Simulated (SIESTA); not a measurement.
Crystal: CuAs2.

```
CELL_PARAMETERS angstrom
-2.13338 2.13338 3.03308
2.13338 -2.13338 3.03308
2.13338 2.13338 -3.03308
ATOMIC_POSITIONS crystal
As 0.25000 0.75000 0.50000
As 0.75000 0.25000 0.50000
Cu 0.00000 0.00000 0.00000
```

The cell comes from a database or a generator and needn't be the stable form of this composition.

```yaml
Program: SIESTA 5.4.2
Task: single point
Functional: PBE
Potentials_or_basis: PseudoDojo 0.4 standard (PBE files)
Basis: DZP (energy shift 0.003 Ry; two zetas on semicore shells)
Grid_cutoff: 800 Ry
Energy_shift: 0.003 Ry
k_mesh: 9 × 9 × 9
Occupations: fermi-dirac, width 0.05 eV
Spin: no spin polarisation
```

On this cell: pressure 1.8 GPa; largest force under 0.003 eV/Å; band gap on the k mesh none (metal or under the smearing width).

The same run follows on a disturbed copy (atoms moved at random, drawn with an rms of 0.05 Å):

```
CELL_PARAMETERS angstrom
-2.13338 2.13338 3.03308
2.13338 -2.13338 3.03308
2.13338 2.13338 -3.03308
ATOMIC_POSITIONS crystal
As 0.24946 0.74293 0.48942
As 0.74104 0.23195 0.49244
Cu 0.99808 0.00179 0.99889
```

**Question.** What changes?

**Answer.** The energy (extrapolated to zero smearing) moves by +3.3 meV/atom; pressure 1.9 GPa; largest force 0.224 eV/Å; band gap on the k mesh none (metal or under the smearing width).

Forces in eV/Å, atoms in the order of the input:
```
As   0.084  0.007 -0.102
As   0.057 -0.050  0.211
Cu  -0.142  0.043 -0.110
```

Stress tensor (GPa, compression positive):
```
 1.49  0.00  0.06
 0.00  2.33 -0.12
 0.06 -0.12  1.92
```

Caveats: short orbitals over semicore shells can move pressures by several GPa; the basis of atomic orbitals isn't converged, which shifts pressures, moduli and gaps.

Of two timed runs behind this (PBE single point; inputs of 3 atoms), the shorter needed 96 s of wall time and the longer 1.7 min, on one thread of Arm Neoverse V1. Launch command: `siesta < CuAs2.fdf > CuAs2.out 2>&1`. The hosts were shared with other jobs.
